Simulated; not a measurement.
# SnMo: from a guess to a relaxed structure, part 2 of 3

The task: take a trial cell of SnMo to zero force and stress.

DFT PBE, scalar-relativistic, plane waves, PAW. Earlier steps stand in the parts before.

### 4 Full relaxation

input.yaml reads:

```yaml
crystal:
  lattice:
    - [0.0, 2.77902221, 2.77902221]
    - [2.77902221, 0.0, 2.77902221]
    - [2.77902221, 2.77902221, 0.0]
  atoms:
    - { symbol: Sn, position: [0.5, 0.5, 0.5] }
    - { symbol: Mo, position: [0.0, 0.0, 0.0], spin: 1.34 }
basis:
  ecutwfc: 420
kpoints:
  mp_grid: { grid: [18, 18, 18] }
hamiltonian:
  xc: pbe
scf:
  occupations: { method: gaussian, width: 0.1 }
output:
  forces: true
  stress: true
  eigenvalues: true
  populations: true
magnetization:
  spin_polarized: true
relax:
  adjacent_minimum: "off"
  f_tol: 0.01
  max_steps: 80
  cell: { stress_tol: 0.05 }
```

Started as:

```bash
dft run input.yaml --threads 1 --pin off --max-ram 2560MiB --backend cpu --events-out ev --progress --plain --runs-dir out
```

Standard output:

```text
Warning: RAYON_NUM_THREADS=1 ignored (pool sized by the plan → 1); use --threads N
Engine: dft, aarch64-unknown-linux-gnu
Pseudopotentials: kind: paw
Pseudopotential: Sn, paw, valence charge 14, recommended cutoff 420 eV (normal), Sn.paw
Pseudopotential: Mo, paw, valence charge 14, recommended cutoff 420 eV (normal), Mo.paw
Functional definition: PBE
  parameter kappa = 0.804
  parameter beta = 0.06672455060314922
  exchange = pbe_x(kappa = kappa, mu = beta*pi^2/3)
  correlation = pbe_c(beta = beta)
Crystal: 2 atoms, lattice volume = 42.925 Å³
Basis set: ecut = 420 eV, 869 PW (Γ), exchange–correlation on 54×54×54 points (8 copies of the dense FFT grid, shifted against one another)
Bands: 19, of which v1, the nominal top of the filled ones, is band 14 counted from 1 (13 counted from 0)
Symmetry: 48 space group operations
Space group: Fm-3m (ITA 225), of the structure as read, at distance tolerance 3.5e-5 Å
Magnetic group: BNS 225.116 (UNI 1618), of the structure as read, at distance tolerance 3.5e-5 Å
k-points: 195 of 5832
Non-local potential: Sn, projectors of the file, l = 0: 2, l = 1: 2, l = 2: 2, l = 3: 2
Non-local potential: Mo, projectors of the file, l = 0: 3, l = 1: 2, l = 2: 2, l = 3: 1
PAW form: soft (Blöchl's): semilocal exchange-correlation on the pseudo side does not see the compensation charge
PAW one-centre angular grid: Sn, 590 points (default); XC on 64 Gauss nodes
PAW one-centre angular grid: Mo, 590 points (default); XC on 64 Gauss nodes
Initial density: superposition of atomic densities (chi_scale 0.1, normalization cell)
Starting moments: Σ|m| = 1.34 μB on 1 of 2 sites
Initial wavefunctions: pseudopotential atomic-orbital guess
Functional: x = pbe(κ = 0.804, μ = 0.2195149727645171), c = pbe(β = 0.06672455060314922)
SCF iter   1: F=—  HF=-10978.969121 eV  |F-HF|=—  |Δ(HF+E_count)|=         —  Δρ=2.66e-2 (↑2.66e-2 ↓2.55e-2)  dr2=1.69e0  dr2_m=9.60e-3  M=1.166 μB ∫|m|=1.213 μB  β_m=0.30  ethr=3.10e-3  ⟨swp⟩=5.5  Hψ=34561  notcnv=0
Mixer restart at iter 1: flushing history
preconditioner: auto → Kerker (q_TF=auto, 2.541 Å⁻¹)  [metal: Δε(μ)=0.002 eV  Ē_g=15.492 eV  σ=0.100 eV  W_gap=0.01  n_scr=14 (ndim 8)  ℏωp=25.3 eV  f_vac=0.000  D(μ)=3.03/eV (n_scr^D=26)]
spin=Collinear: Kerker preconditioning applied to the charge; magnetization (m = ρ↑ − ρ↓) channel mixes plain (no charge-response kernel on spin).
SCF iter   2: F=—  HF=-10978.651983 eV  |F-HF|=—  |Δ(HF+E_count)|=   3.17e-1  Δρ=1.83e-2 (↑1.70e-2 ↓1.83e-2)  dr2=7.52e-1  dr2_m=5.26e-3  M=1.178 μB ∫|m|=1.228 μB  β_m=0.59  ethr=3.10e-3  ⟨swp⟩=2.0  Hψ=12129  notcnv=0  defer=149
SCF iter   3: F=—  HF=-10978.407717 eV  |F-HF|=—  |Δ(HF+E_count)|=   2.44e-1  Δρ=4.97e-3 (↑4.97e-3 ↓4.08e-3)  dr2=1.50e-2  dr2_m=2.62e-3  M=1.238 μB ∫|m|=1.299 μB  β_m=0.79  ethr=2.69e-3  ⟨swp⟩=2.2  Hψ=11157  notcnv=0  defer=156
SCF iter   4: F=—  HF=-10978.474944 eV  |F-HF|=—  |Δ(HF+E_count)|=         —  Δρ=9.33e-3 (↑9.33e-3 ↓7.90e-3)  dr2=3.12e-3  dr2_m=2.89e-2  M=1.554 μB ∫|m|=1.638 μB  β_m=0.79  ethr=5.36e-5  ⟨swp⟩=2.1  Hψ=16969  notcnv=0  defer=138
Mixer restart at iter 4: flushing history
SCF iter   5: F=—  HF=-10978.474069 eV  |F-HF|=—  |Δ(HF+E_count)|=   8.75e-4  Δρ=4.91e-3 (↑4.91e-3 ↓3.98e-3)  dr2=1.24e-3  dr2_m=7.71e-3  M=1.642 μB ∫|m|=1.744 μB  β_m=0.90  ethr=1.11e-5  ⟨swp⟩=2.0  Hψ=12864  notcnv=0  defer=139
SCF iter   6: F=—  HF=-10978.473677 eV  |F-HF|=—  |Δ(HF+E_count)|=   3.92e-4  Δρ=3.18e-4 (↑3.18e-4 ↓2.29e-4)  dr2=1.19e-4  dr2_m=1.09e-5  M=1.719 μB ∫|m|=1.845 μB  β_m=0.86  ethr=4.42e-6  ⟨swp⟩=2.5  Hψ=13931  notcnv=0  defer=141
SCF iter   7: F=—  HF=-10978.473811 eV  |F-HF|=—  |Δ(HF+E_count)|=   1.34e-4  Δρ=1.47e-4 (↑9.74e-5 ↓1.47e-4)  dr2=2.84e-5  dr2_m=2.05e-6  M=1.720 μB ∫|m|=1.847 μB  β_m=0.93  ethr=4.25e-7  ⟨swp⟩=2.4  Hψ=12163  notcnv=0  defer=141
SCF iter   8: F=—  HF=-10978.473833 eV  |F-HF|=—  |Δ(HF+E_count)|=   2.22e-5  Δρ=6.07e-5 (↑3.50e-5 ↓6.07e-5)  dr2=4.17e-6  dr2_m=4.55e-7  M=1.721 μB ∫|m|=1.849 μB  β_m=0.97  ethr=1.01e-7  ⟨swp⟩=2.4  Hψ=10818  notcnv=0  defer=141
SCF iter   9: F=—  HF=-10978.473832 eV  |F-HF|=—  |Δ(HF+E_count)|=   8.91e-7  Δρ=1.62e-5 (↑1.24e-5 ↓1.62e-5)  dr2=1.54e-7  dr2_m=5.34e-8  M=1.722 μB ∫|m|=1.851 μB  β_m=0.98  ethr=1.49e-8  ⟨swp⟩=2.5  Hψ=11910  notcnv=0  defer=141
SCF iter  10: F=—  HF=-10978.473832 eV  |F-HF|=—  |Δ(HF+E_count)|=   3.87e-8  Δρ=1.24e-5 (↑1.24e-5 ↓4.82e-6)  dr2=7.24e-8  dr2_m=2.54e-8  M=1.722 μB ∫|m|=1.850 μB  β_m=0.99  ethr=5.49e-10  ⟨swp⟩=2.9  Hψ=12528  notcnv=0  defer=141
SCF iter  11: F=—  HF=-10978.473832 eV  |F-HF|=—  |Δ(HF+E_count)|=  8.19e-10  Δρ=1.14e-6 (↑1.14e-6 ↓9.17e-7)  dr2=2.44e-9  dr2_m=3.60e-11  M=1.722 μB ∫|m|=1.851 μB  β_m=1.00  ethr=2.59e-10  ⟨swp⟩=2.2  Hψ=10792  notcnv=0  defer=141
SCF iter  12: F=-10978.473832 eV  HF=-10978.473832 eV  |F-HF|=5.46e-11  |Δ(HF+E_count)|=  1.16e-10  Δρ=5.36e-7 (↑5.36e-7 ↓3.35e-7)  dr2=1.96e-10  dr2_m=5.00e-11  M=1.722 μB ∫|m|=1.851 μB  ethr=8.72e-12  ⟨swp⟩=2.8  Hψ=21628  notcnv=0
SCF 1 converged in 12 iterations: F = -10978.473832 eV  dr2 = 1.96e-10
relax step   1: F+E_penalty+E_count = -10978.47383212 eV  Δ(F+E_penalty+E_count) = +0.000e0 eV  max|allowed force component| = 1.617e-29 eV/Å  Δτ_max = 0.0000 Å  P = +0.437 GPa  Ω = 42.925 Å³  (12 SCF iters, dr2 threshold 1.00e-7 eV, accepted)
Crystal: 2 atoms, lattice volume = 43.366 Å³
Initial density: handed on by an earlier stage of this run
Starting moments: Σ|m| = 1.34 μB on 1 of 2 sites; this step starts from the density that it was given
Initial wavefunctions: those handed on with the density
iter 1 solved again at ethr=1.15e-6 eV; its pass at ethr=3.10e-3 eV (dr2=3.21e-4 eV) is discarded
SCF iter   1: F=—  HF=-10978.473584 eV  |F-HF|=—  |Δ(HF+E_count)|=         —  Δρ=1.19e-3 (↑1.19e-3 ↓6.91e-4)  dr2=2.79e-4  dr2_m=3.40e-4  M=1.752 μB ∫|m|=1.886 μB  β_m=0.65  ethr=1.15e-6  ⟨swp⟩=2.1  Hψ=40890  notcnv=0
preconditioner: auto → Kerker (q_TF=auto, 2.310 Å⁻¹)  [metal: Δε(μ)=0.021 eV  Ē_g=15.470 eV  σ=0.100 eV  W_gap=0.11  n_scr=14 (ndim 8)  ℏωp=25.2 eV  f_vac=0.000  D(μ)=1.53/eV (n_scr^D=14)]
spin=Collinear: Kerker preconditioning applied to the charge; magnetization (m = ρ↑ − ρ↓) channel mixes plain (no charge-response kernel on spin).
SCF iter   2: F=—  HF=-10978.473329 eV  |F-HF|=—  |Δ(HF+E_count)|=   2.55e-4  Δρ=3.84e-4 (↑3.84e-4 ↓3.13e-4)  dr2=1.78e-5  dr2_m=4.41e-5  M=1.752 μB ∫|m|=1.887 μB  β_m=0.62  ethr=9.95e-7  ⟨swp⟩=2.0  Hψ=8975  notcnv=0
SCF iter   3: F=—  HF=-10978.473385 eV  |F-HF|=—  |Δ(HF+E_count)|=   5.63e-5  Δρ=9.16e-5 (↑4.40e-5 ↓9.16e-5)  dr2=1.06e-5  dr2_m=4.32e-7  M=1.751 μB ∫|m|=1.887 μB  β_m=0.81  ethr=6.37e-8  ⟨swp⟩=1.5  Hψ=9834  notcnv=0
SCF iter   4: F=—  HF=-10978.473453 eV  |F-HF|=—  |Δ(HF+E_count)|=   6.80e-5  Δρ=5.60e-5 (↑5.37e-5 ↓5.60e-5)  dr2=1.07e-5  dr2_m=7.73e-9  M=1.751 μB ∫|m|=1.887 μB  β_m=0.91  ethr=3.79e-8  ⟨swp⟩=2.0  Hψ=12526  notcnv=0
SCF iter   5: F=—  HF=-10978.473423 eV  |F-HF|=—  |Δ(HF+E_count)|=   3.06e-5  Δρ=9.81e-5 (↑9.81e-5 ↓4.95e-5)  dr2=1.56e-5  dr2_m=3.29e-7  M=1.750 μB ∫|m|=1.886 μB  β_m=0.82  ethr=3.79e-8  ⟨swp⟩=3.0  Hψ=14516  notcnv=0
SCF iter   6: F=—  HF=-10978.473461 eV  |F-HF|=—  |Δ(HF+E_count)|=   3.88e-5  Δρ=5.25e-5 (↑5.25e-5 ↓2.35e-5)  dr2=4.11e-6  dr2_m=1.20e-7  M=1.750 μB ∫|m|=1.886 μB  β_m=0.91  ethr=3.79e-8  ⟨swp⟩=2.1  Hψ=12406  notcnv=0
SCF iter   7: F=—  HF=-10978.473472 eV  |F-HF|=—  |Δ(HF+E_count)|=   1.11e-5  Δρ=1.32e-5 (↑1.32e-5 ↓4.61e-6)  dr2=2.10e-7  dr2_m=1.13e-8  M=1.750 μB ∫|m|=1.886 μB  β_m=0.96  ethr=1.47e-8  ⟨swp⟩=2.1  Hψ=12592  notcnv=0
SCF iter   8: F=—  HF=-10978.473473 eV  |F-HF|=—  |Δ(HF+E_count)|=   5.86e-7  Δρ=2.12e-6 (↑2.12e-6 ↓6.71e-7)  dr2=4.48e-9  dr2_m=3.57e-10  M=1.751 μB ∫|m|=1.887 μB  β_m=0.98  ethr=7.50e-10  ⟨swp⟩=2.2  Hψ=12682  notcnv=0
SCF iter   9: F=-10978.473473 eV  HF=-10978.473473 eV  |F-HF|=2.04e-9  |Δ(HF+E_count)|=   1.37e-8  Δρ=1.11e-6 (↑1.11e-6 ↓5.92e-7)  dr2=2.33e-9  dr2_m=4.07e-11  M=1.751 μB ∫|m|=1.887 μB  ethr=1.60e-11  ⟨swp⟩=1.9  Hψ=22929  notcnv=0
SCF 2 converged in 9 iterations: F = -10978.473473 eV  dr2 = 2.33e-9
relax step   2: F+E_penalty+E_count = -10978.47347297 eV  Δ(F+E_penalty+E_count) = +3.591e-4 eV  max|allowed force component| = 8.730e-29 eV/Å  Δτ_max = 0.0000 Å  P = -0.584 GPa  Ω = 43.366 Å³  energy of the carried Pulay correction = -1.450e-4 eV  (9 SCF iters, dr2 threshold 2.00e-7 eV, rejected (line search))
Crystal: 2 atoms, lattice volume = 43.113 Å³
iter 1 solved again at ethr=3.86e-7 eV; its pass at ethr=3.10e-3 eV (dr2=1.08e-4 eV) is discarded
SCF iter   1: F=—  HF=-10978.474061 eV  |F-HF|=—  |Δ(HF+E_count)|=         —  Δρ=6.82e-4 (↑6.82e-4 ↓3.94e-4)  dr2=9.02e-5  dr2_m=1.10e-4  M=1.734 μB ∫|m|=1.866 μB  β_m=0.65  ethr=3.86e-7  ⟨swp⟩=2.1  Hψ=39962  notcnv=0
preconditioner: auto → Kerker (q_TF=auto, 2.312 Å⁻¹)  [metal: Δε(μ)=0.006 eV  Ē_g=15.503 eV  σ=0.100 eV  W_gap=0.03  n_scr=14 (ndim 8)  ℏωp=25.3 eV  f_vac=0.000  D(μ)=1.61/eV (n_scr^D=14)]
spin=Collinear: Kerker preconditioning applied to the charge; magnetization (m = ρ↑ − ρ↓) channel mixes plain (no charge-response kernel on spin).
SCF iter   2: F=—  HF=-10978.473977 eV  |F-HF|=—  |Δ(HF+E_count)|=   8.44e-5  Δρ=2.16e-4 (↑2.16e-4 ↓1.76e-4)  dr2=5.73e-6  dr2_m=1.39e-5  M=1.734 μB ∫|m|=1.866 μB  β_m=0.62  ethr=3.22e-7  ⟨swp⟩=2.0  Hψ=8962  notcnv=0
SCF iter   3: F=—  HF=-10978.473995 eV  |F-HF|=—  |Δ(HF+E_count)|=   1.81e-5  Δρ=5.09e-5 (↑2.55e-5 ↓5.09e-5)  dr2=3.39e-6  dr2_m=1.19e-7  M=1.734 μB ∫|m|=1.866 μB  β_m=0.81  ethr=2.05e-8  ⟨swp⟩=1.5  Hψ=9795  notcnv=0
SCF iter   4: F=—  HF=-10978.474017 eV  |F-HF|=—  |Δ(HF+E_count)|=   2.21e-5  Δρ=3.17e-5 (↑3.17e-5 ↓3.13e-5)  dr2=3.50e-6  dr2_m=3.53e-9  M=1.734 μB ∫|m|=1.866 μB  β_m=0.91  ethr=1.21e-8  ⟨swp⟩=2.0  Hψ=12528  notcnv=0
SCF iter   5: F=—  HF=-10978.474005 eV  |F-HF|=—  |Δ(HF+E_count)|=   1.17e-5  Δρ=5.91e-5 (↑5.91e-5 ↓2.95e-5)  dr2=5.52e-6  dr2_m=1.23e-7  M=1.735 μB ∫|m|=1.867 μB  β_m=0.82  ethr=1.21e-8  ⟨swp⟩=3.0  Hψ=14547  notcnv=0
SCF iter   6: F=—  HF=-10978.474019 eV  |F-HF|=—  |Δ(HF+E_count)|=   1.41e-5  Δρ=3.17e-5 (↑3.17e-5 ↓1.41e-5)  dr2=1.48e-6  dr2_m=4.42e-8  M=1.735 μB ∫|m|=1.867 μB  β_m=0.91  ethr=1.21e-8  ⟨swp⟩=2.0  Hψ=12566  notcnv=0
SCF iter   7: F=—  HF=-10978.474023 eV  |F-HF|=—  |Δ(HF+E_count)|=   4.03e-6  Δρ=7.77e-6 (↑7.77e-6 ↓2.64e-6)  dr2=7.02e-8  dr2_m=4.02e-9  M=1.735 μB ∫|m|=1.866 μB  β_m=0.95  ethr=5.27e-9  ⟨swp⟩=2.1  Hψ=12598  notcnv=0
SCF iter   8: F=—  HF=-10978.474023 eV  |F-HF|=—  |Δ(HF+E_count)|=   2.00e-7  Δρ=1.27e-6 (↑1.27e-6 ↓3.95e-7)  dr2=1.49e-9  dr2_m=1.37e-10  M=1.735 μB ∫|m|=1.866 μB  β_m=0.98  ethr=2.51e-10  ⟨swp⟩=2.2  Hψ=12688  notcnv=0
SCF iter   9: F=—  HF=-10978.474023 eV  |F-HF|=—  |Δ(HF+E_count)|=   4.27e-9  Δρ=2.48e-7 (↑2.48e-7 ↓8.60e-8)  dr2=6.72e-11  dr2_m=4.67e-12  M=1.735 μB ∫|m|=1.866 μB  β_m=0.99  ethr=5.34e-12  ⟨swp⟩=2.5  Hψ=13019  notcnv=0
SCF iter  10: F=—  HF=-10978.474023 eV  |F-HF|=—  |Δ(HF+E_count)|=  1.27e-10  Δρ=2.56e-8 (↑2.56e-8 ↓2.12e-8)  dr2=1.64e-13  dr2_m=1.64e-13  M=1.735 μB ∫|m|=1.866 μB  β_m=0.99  ethr=1.00e-12  ⟨swp⟩=2.1  Hψ=9488  notcnv=0
SCF iter  11: F=-10978.474023 eV  HF=-10978.474023 eV  |F-HF|=3.64e-12  |Δ(HF+E_count)|=  3.64e-12  Δρ=1.80e-8 (↑1.80e-8 ↓1.16e-8)  dr2=6.64e-13  dr2_m=6.01e-15  M=1.735 μB ∫|m|=1.866 μB  ethr=1.00e-12  ⟨swp⟩=3.9  Hψ=28246  notcnv=0
SCF 3 converged in 11 iterations: F = -10978.474023 eV  dr2 = 6.64e-13
relax step   3: F+E_penalty+E_count = -10978.47402344 eV  Δ(F+E_penalty+E_count) = -1.913e-4 eV  max|allowed force component| = 2.012e-29 eV/Å  Δτ_max = 0.0000 Å  P = -0.004 GPa  Ω = 43.113 Å³  energy of the carried Pulay correction = -6.192e-5 eV  (11 SCF iters, accepted)
Initial wavefunctions: pseudopotential atomic-orbital guess (no wavefunctions were taken with the density)
iter 1 solved again at ethr=1.61e-8 eV; its pass at ethr=3.10e-3 eV (dr2=4.50e-6 eV) is discarded
SCF iter   1: F=—  HF=-10978.474082 eV  |F-HF|=—  |Δ(HF+E_count)|=         —  Δρ=3.18e-6 (↑3.18e-6 ↓2.89e-6)  dr2=2.24e-9  dr2_m=2.89e-10  M=1.735 μB ∫|m|=1.866 μB  β_m=0.65  ethr=1.61e-8  ⟨swp⟩=3.9  Hψ=59256  notcnv=0
preconditioner: auto → Kerker (q_TF=auto, 2.312 Å⁻¹)  [metal: Δε(μ)=0.004 eV  Ē_g=15.501 eV  σ=0.100 eV  W_gap=0.02  n_scr=14 (ndim 8)  ℏωp=25.3 eV  f_vac=0.000  D(μ)=1.60/eV (n_scr^D=14)]
spin=Collinear: Kerker preconditioning applied to the charge; magnetization (m = ρ↑ − ρ↓) channel mixes plain (no charge-response kernel on spin).
SCF iter   2: F=—  HF=-10978.474082 eV  |F-HF|=—  |Δ(HF+E_count)|=   6.59e-8  Δρ=1.18e-6 (↑1.18e-6 ↓1.11e-6)  dr2=3.53e-10  dr2_m=4.52e-11  M=1.735 μB ∫|m|=1.866 μB  β_m=0.58  ethr=8.02e-12  ⟨swp⟩=2.4  Hψ=13206  notcnv=0
SCF iter   3: F=—  HF=-10978.474082 eV  |F-HF|=—  |Δ(HF+E_count)|=  4.98e-10  Δρ=3.34e-7 (↑3.30e-7 ↓3.34e-7)  dr2=5.16e-11  dr2_m=3.85e-12  M=1.735 μB ∫|m|=1.866 μB  β_m=0.76  ethr=1.26e-12  ⟨swp⟩=2.4  Hψ=11643  notcnv=0
SCF iter   4: F=-10978.474082 eV  HF=-10978.474082 eV  |F-HF|=3.64e-12  |Δ(HF+E_count)|=  4.00e-11  Δρ=4.72e-8 (↑4.72e-8 ↓2.46e-8)  dr2=1.90e-12  dr2_m=1.81e-13  M=1.735 μB ∫|m|=1.866 μB  ethr=1.00e-12  ⟨swp⟩=5.2  Hψ=31702  notcnv=0
SCF 4 converged in 4 iterations: F = -10978.474082 eV  dr2 = 1.90e-12
relax step   4: F+E_penalty+E_count = -10978.47408232 eV  Δ(F+E_penalty+E_count) = -5.887e-5 eV  max|allowed force component| = 1.039e-29 eV/Å  Δτ_max = 0.0000 Å  P = -0.004 GPa  Ω = 43.113 Å³  stress off target by 4.25e-3 GPa  SCF on the basis re-selected at this cell (its energy is not comparable with the rows above)  (4 SCF iters)
basis re-selected at this cell: Δ(F+E_penalty+E_count) = -5.887e-5 eV, ΔP = -0.000 GPa vs the last step (what re-selecting the basis moved, of the pressure what is left beyond the Pulay correction that the steps carried, after the strain that the cell walked since its last selection, with what the two solves' SCF thresholds leave and, on support functions, any second-order correction that the steps lacked; it is no measure of the basis error at this ecutwfc). This SCF's stress stands 4.25e-3 GPa from its target on what of the cell is left free (relax.cell.stress_tol is 5.00e-2 GPa) and its largest allowed force component is 1.04e-29 eV/Å (relax.f_tol is 1.00e-2 eV/Å): within both
SCF converged after 4 iterations
Magnetization: 1.7347 μB (14.8673 up, 13.1327 down)
Absolute magnetization: 1.8656 μB (∫|ρ↑−ρ↓|, with the PAW one-centre terms)
Spin contamination: 0.0281 ħ² per cell (⟨S²⟩ above its minimum at these occupations)
Per-site moments (μB) at R_I (Å): [(-0.04262621373552714, 1.1480180338919184), (1.486387189511608, 1.1480180338919184)]
Free energy (F): -10978.474082 eV
Harris-Foulkes:  -10978.474082 eV  (|F-HF|=3.64e-12)
Internal energy: -10978.466060 eV  (E = F + TS)
E sigma→0 (E₀):  -10978.470071 eV
Entropy (-TS):   -0.008022 eV (-4.011 meV/atom)
Fermi energy:    14.164532 eV
--- Per-component energies (eV) ---
  E_band       = -176.427559
  E_kinetic    = 629.844594
  E_local      = -1786.492462  (includes V_loc(G=0)·N_el)
  E_nonlocal   = 114.421352
  E_hartree    = 846.824751
  E_xc         = -564.646352
  E_vxc        = -323.449731  (∫ρ·V_xc dr)
  E_paw        = -7341.099161  (= ΣΔE_a)
  E_vpaw       = -504.400841  (= ΣTr[D̂ρ^β])
  E_aug_tail   = 0.000036  (compensation charges beyond the density's cutoff)
  E_ewald      = -2877.318818
  E_smearing   = -0.008022  (= −TS)
  E_closure    = -0.000000  (closes the sum)
  Σ components = -10978.474082   (vs F -10978.474082, Δ=0.00e0)
--- Forces (eV/Å), atoms counted from 1 ---
  atom   1  Sn     0.00000000     0.00000000     0.00000000
  atom   2  Mo     0.00000000     0.00000000     0.00000000
  max |Σ_I F_I| component: 2.34e-29 eV/Å
--- Stress (GPa, compression-positive) ---
       -0.004246      -0.000000      -0.000000
       -0.000000      -0.004246       0.000000
       -0.000000       0.000000      -0.004246
  P = ⅓ Tr σ = -0.0042 GPa (-0.042 kbar)
--- Band table (eV; the first three rows and the last of 390) ---
  k-point 0 ↑: bands = ["-47.0332", "-21.2052", "-21.2052", "-21.2052", "-6.9751", "-6.9751", "-6.8872", "-6.8872", "-6.8872", "4.1259", "12.6898", "12.6898", "12.6898", "13.3489", "13.3489", "17.4343", "17.4343", "17.4343", "21.5838"]
  k-point 1 ↑: bands = ["-47.0331", "-21.2067", "-21.2056", "-21.2056", "-6.9735", "-6.9735", "-6.8867", "-6.8862", "-6.8862", "4.1757", "12.6297", "12.6953", "12.6953", "13.2722", "13.2722", "17.2192", "17.5734", "17.5734", "21.6336"]
  k-point 2 ↑: bands = ["-47.0328", "-21.2111", "-21.2067", "-21.2067", "-6.9688", "-6.9688", "-6.8853", "-6.8834", "-6.8834", "4.3243", "12.4456", "12.6685", "12.6685", "13.1225", "13.1225", "16.7053", "17.9489", "17.9489", "21.7314"]
  k-point 194 ↓: bands = ["-45.9874", "-20.0802", "-20.0757", "-20.0709", "-6.9748", "-6.9370", "-6.8919", "-6.8789", "-6.8500", "7.0367", "11.3319", "11.5634", "11.8253", "15.5330", "15.6611", "15.6718", "15.8832", "16.9510", "23.4913"]
--- Relaxed structure (3 steps of the walk, 2 accepted, 1 SCFs on fresh bases) ---
  F+E_penalty+E_count = -10978.47408232 eV   max|allowed force component| = 1.039e-29 eV/Å   (the final SCF, on the basis selected at the relaxed cell)
  cell:  # Å, volume = 43.1126 Å³
    - [6.623983642764267e-34, 2.7830740215561653, 2.7830740215561653]
    - [2.7830740215561653, 3.5667604230269127e-34, 2.7830740215561653]
    - [2.7830740215561653, 2.7830740215561653, -1.019074406579118e-34]
  atoms:
    - { symbol: Sn, position: [0.5, 0.5, 0.5] }
    - { symbol: Mo, position: [-5.137617346600657e-47, 4.087114119180715e-47, 4.316911700178827e-47] }
--- Löwdin populations: 2 sites ---
  site symbol       q [e]    m [muB]
     0     Sn     13.9969    -0.1429
     1     Mo     13.9388     1.8717
  spilling = 0.002296 (of n_electrons = 28.000000)
```

It took 88 s on 1 thread of Arm Neoverse V1, shared host; peak memory 0.54 GiB.

The steps of the relaxation:

| step | energy from step 1 (eV/cell) | largest force component (eV/Å) | pressure (GPa) | volume (Å³) |
| --- | --- | --- | --- | --- |
| 1 | 0.0000 | 0.0000 | 0.44 | 42.92 |
| 2 | 0.0004 | 0.0000 | -0.58 | 43.37 |
| 3 | -0.0002 | 0.0000 | 0.00 | 43.11 |
| 4 | -0.0003 | 0.0000 | 0.00 | 43.11 |

Step 1 is the start. Step 4 repeats the geometry before it on a plane-wave basis chosen anew for that cell, so its energy need not be comparable with the rows above. Step 2 was tried and not accepted.

Lengths and angles in the start's conventional setting:

|  | before | after | change |
| --- | --- | --- | --- |
| a (Å) | 5.558 | 5.566 | +0.1 % |
| b (Å) | 5.558 | 5.566 | +0.1 % |
| c (Å) | 5.558 | 5.566 | +0.1 % |
| volume (Å³/atom) | 21.46 | 21.56 | +0.4 % |
| shortest distance (Å) | 2.779 | 2.783 | +0.1 % |
| space group (0.01 Å) | Fm-3m | Fm-3m | same |

Forces and stress were held to the start's 48 operations: a distortion of lower symmetry was not tested.

By site:

```csv
atom,moment in the atom's sphere (μB),Löwdin electrons
Sn1,-0.04,14.00
Mo2,1.49,13.94
```

(Part 2 of 3 ends here.)
